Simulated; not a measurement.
# C₂H₆Cl₂GaN: a spread of methods and bases, part 2 of 2

Gaussian basis; the settings change from run to run. The steps go on from the part before.

**9. B97/def2-mTZVP**

Set apart from the defaults: atoms shaken by 0.08 Å, a grid of angular degree 47.

in.yaml

```yaml
crystal:
  periodic: [false, false, false]
  atoms:
    - {symbol: C, position_ang: [-0.404960, -0.503114, 1.427031]}
    - {symbol: N, position_ang: [-0.087478, -0.050973, 0.056794]}
    - {symbol: C, position_ang: [0.952990, -0.741529, -0.657465]}
    - {symbol: Ga, position_ang: [-0.465157, 1.606406, -0.624972]}
    - {symbol: Cl, position_ang: [0.207789, 2.366690, -2.506059]}
    - {symbol: Cl, position_ang: [-2.016810, 2.788246, 0.330419]}
    - {symbol: H, position_ang: [0.395667, -0.715101, 1.818440]}
    - {symbol: H, position_ang: [-1.065780, -1.532248, 1.091207]}
    - {symbol: H, position_ang: [-1.304262, 0.107974, 1.648933]}
    - {symbol: H, position_ang: [1.518229, -0.382042, -1.478829]}
    - {symbol: H, position_ang: [0.614313, -1.817907, -1.043964]}
    - {symbol: H, position_ang: [1.950188, -1.008113, 0.025198]}
basis:
  gaussian: {orbitals: def2-mTZVP, final_grid: {core_spheres: 20, valence_spheres: 16, degree: 47}}
hamiltonian: {xc: {name: B97}}
output: {forces: true}
```

Launch:

```
> dft run in.yaml --threads 4 --pin off --events-out ev --progress --plain --max-ram 11315MiB
```

The log of the run (excerpt; [...] marks lines left out):

```text
Functional definition: B97
  name "B97"
  cite "Becke, J. Chem. Phys. 107, 8554 (1997) doi:10.1063/1.475007"
[...]
      + integral(e_c_pw_opposite_spin*poly(b97_u_opposite, cos0, cos1, cos2))
1425 factors; integrals over basis functions are off by at most 1.0e-3 eV
[...]
mean field -81080.59684926 eV, -2979.6569758078 hartree, gradient 1.6e-5 eV, S^2 0.000000; 0 other end points of the search recorded, 0 dependent functions left out
[...]
reference -81080.59687773 eV, -2979.6569768540 hartree; 45, 45 occupied and 110, 110 virtual orbitals, 1425 factors
Total energy: -81080.59687773 eV, -2979.6569768540 hartree
Atom 0 at    -0.404960    -0.503114     1.427031 Å, force   -11.705110    -0.730248    -8.789654 eV/Å
Atom 1 at    -0.087478    -0.050973     0.056794 Å, force     1.154546     1.669096    -1.375918 eV/Å
Atom 2 at     0.952990    -0.741529    -0.657465 Å, force     2.094330    -4.781706     2.102598 eV/Å
Atom 3 at    -0.465157     1.606406    -0.624972 Å, force    -0.551740    -0.003842     0.459450 eV/Å
Atom 4 at     0.207789     2.366690    -2.506059 Å, force     0.184414    -0.000404    -0.206591 eV/Å
Atom 5 at    -2.016810     2.788246     0.330419 Å, force     0.088553    -0.036619     0.042480 eV/Å
Atom 6 at     0.395667    -0.715101     1.818440 Å, force     7.901703    -1.846179     5.681203 eV/Å
Atom 7 at    -1.065780    -1.532248     1.091207 Å, force     1.982382     1.754834     1.678409 eV/Å
Atom 8 at    -1.304262     0.107974     1.648933 Å, force     1.362544     0.054408     1.525323 eV/Å
Atom 9 at     1.518229    -0.382042    -1.478829 Å, force    -0.470983     1.622114    -1.140294 eV/Å
Atom 10 at     0.614313    -1.817907    -1.043964 Å, force     0.368659     1.849056     0.896694 eV/Å
Atom 11 at     1.950188    -1.008113     0.025198 Å, force    -2.409297     0.449490    -0.873699 eV/Å
Dipole moment:     0.312872    -0.467963     0.240657 e Å
```

It took 2.3 s on 4 threads of AMD EPYC 9R45, shared host; peak memory 0.5 GiB.

Largest force 14.656 eV/Å, dipole 2.94 D.

**10. r2SCANh/def2-TZVP**

This run has D4 dispersion.

in.yaml

```yaml
crystal:
  periodic: [false, false, false]
  atoms:
    - {symbol: C, position_ang: [-0.504137, -0.570583, 1.224274]}
    - {symbol: N, position_ang: [-0.000337, 0.000302, -0.000274]}
    - {symbol: C, position_ang: [0.982628, -0.812844, -0.672470]}
    - {symbol: Ga, position_ang: [-0.549730, 1.589408, -0.633976]}
    - {symbol: Cl, position_ang: [0.244090, 2.362250, -2.449839]}
    - {symbol: Cl, position_ang: [-2.004933, 2.728647, 0.419212]}
    - {symbol: H, position_ang: [0.305117, -0.732589, 1.949104]}
    - {symbol: H, position_ang: [-0.984057, -1.541549, 1.041480]}
    - {symbol: H, position_ang: [-1.242007, 0.087825, 1.685483]}
    - {symbol: H, position_ang: [1.324931, -0.330413, -1.589392]}
    - {symbol: H, position_ang: [0.569414, -1.794689, -0.940328]}
    - {symbol: H, position_ang: [1.859012, -0.985754, -0.033273]}
basis:
  gaussian: {orbitals: def2-TZVP}
hamiltonian: {xc: {name: r2SCANh}, dispersion: d4}
output: {forces: true}
```

The command is unchanged.

The log of the run (excerpt; [...] marks lines left out):

```text
Functional definition: r2SCANh
  name "r2SCANh"
  cite "Bursch, Neugebauer, Ehlert & Grimme, J. Chem. Phys. 156, 134105 (2022) doi:10.1063/5.0086040"
  cite "Furness, Kaplan, Ning, Perdew & Sun, J. Phys. Chem. Lett. 11, 8208 (2020) doi:10.1021/acs.jpclett.0c02405"
  cite "Furness, Kaplan, Ning, Perdew & Sun, J. Phys. Chem. Lett. 11, 9248 (2020) doi:10.1021/acs.jpclett.0c03077"
  parent r2scan
[...]
1682 factors; their error is unknown
[...]
mean field -81086.22996363 eV, -2979.8639889426 hartree, gradient 2.0e-5 eV, S^2 0.000000; 0 other end points of the search recorded, 0 dependent functions left out
[...]
reference -81086.22997566 eV, -2979.8639893850 hartree; 45, 45 occupied and 206, 206 virtual orbitals, 1682 factors
Total energy: -81086.32264018 eV, -2979.8673947431 hartree
Atom 0 at    -0.504137    -0.570583     1.224274 Å, force    -0.066240    -0.066607     0.153475 eV/Å
[...]
Atom 2 at     0.982628    -0.812844    -0.672470 Å, force     0.122723    -0.097210    -0.087706 eV/Å
Atom 3 at    -0.549730     1.589408    -0.633976 Å, force    -0.005995     0.016985    -0.007009 eV/Å
Atom 4 at     0.244090     2.362250    -2.449839 Å, force    -0.027387    -0.027456     0.063369 eV/Å
Atom 5 at    -2.004933     2.728647     0.419212 Å, force     0.050463    -0.039835    -0.036184 eV/Å
Atom 6 at     0.305117    -0.732589     1.949104 Å, force    -0.026790     0.007089    -0.040319 eV/Å
Atom 7 at    -0.984057    -1.541549     1.041480 Å, force     0.026844     0.040911    -0.002565 eV/Å
Atom 8 at    -1.242007     0.087825     1.685483 Å, force     0.040469    -0.033268    -0.027680 eV/Å
Atom 9 at     1.324931    -0.330413    -1.589392 Å, force    -0.020421    -0.023544     0.050184 eV/Å
Atom 10 at     0.569414    -1.794689    -0.940328 Å, force     0.009205     0.043857     0.019933 eV/Å
Atom 11 at     1.859012    -0.985754    -0.033273 Å, force    -0.044530     0.009998    -0.017805 eV/Å
Dipole moment:     0.171137    -0.494541     0.197307 e Å
```

It took 4 s on 4 threads of AMD EPYC 9R45, shared host; peak memory 1 GiB.

Largest force 0.191 eV/Å, dipole 2.69 D.

**11. All runs side by side**

| level | charge | multiplicity | geometry | functions | energy (eV) | time |
| --- | --- | --- | --- | --- | --- | --- |
| r2SCAN/def2-SVPD | -1 | 2 | relaxed | 200 | -81064.175 | 9.5 s |
| LC-wPBE/def2-mTZVP | 0 | 1 | relaxed | 155 | -81074.233 | 2.1 s |
| r2SCAN50/cc-pVTZ | -1 | 2 | scaled | 285 | -81076.755 | 26 s |
| rPW86-PBE/x2c-TZVPPall | 0 | 1 | relaxed | 309 | -81731.242 | 4.2 s |
| MP2/cc-pVTZ-DK | 0 | 3 | shaken | 285 | -81602.255 | 21 s |
| r2SCAN0/6-31G* | 0 | 3 | shaken | 130 | -81050.103 | 6 s |
| B97/ANO-RCC-VTZP | 0 | 3 | relaxed | 285 | -81676.498 | 46 s |
| B97/def2-mTZVP | 0 | 1 | shaken | 155 | -81080.597 | 2.3 s |
| r2SCANh/def2-TZVP | 0 | 1 | relaxed | 251 | -81086.323 | 4 s |

**12. Outcome**

This closing draws on all 2 parts.

| quantity | value |
| --- | --- |
| runs | 9 |
| quickest | LC-wPBE/def2-mTZVP, 2.1 s |
| slowest | B97/ANO-RCC-VTZP, 46 s |
| spread of total energies, same state and geometry | 657.0 eV |
| dipole, same state and geometry | 2.64 to 2.80 D |

B97/ANO-RCC-VTZP took 22 times as long as LC-wPBE/def2-mTZVP. The jobs differ in tasks and options as well as level. Total energies at one charge and spin differ by 657 eV between levels, so only differences within one level mean anything. Some of these runs are scalar-relativistic and others not, which shifts the totals of all-electron atoms past neon by several eV an atom and more; core potentials, where a basis has them, take the core out of the total altogether. At the PBE0-D4/def2-TZVP geometry and in the same state, the sound runs without point charges leave forces up to 0.41 eV/Å (LC-wPBE/def2-mTZVP), against 14.7 eV/Å where the atoms were moved. At that geometry and state the dipole changes by 6 % between the lowest and highest value.
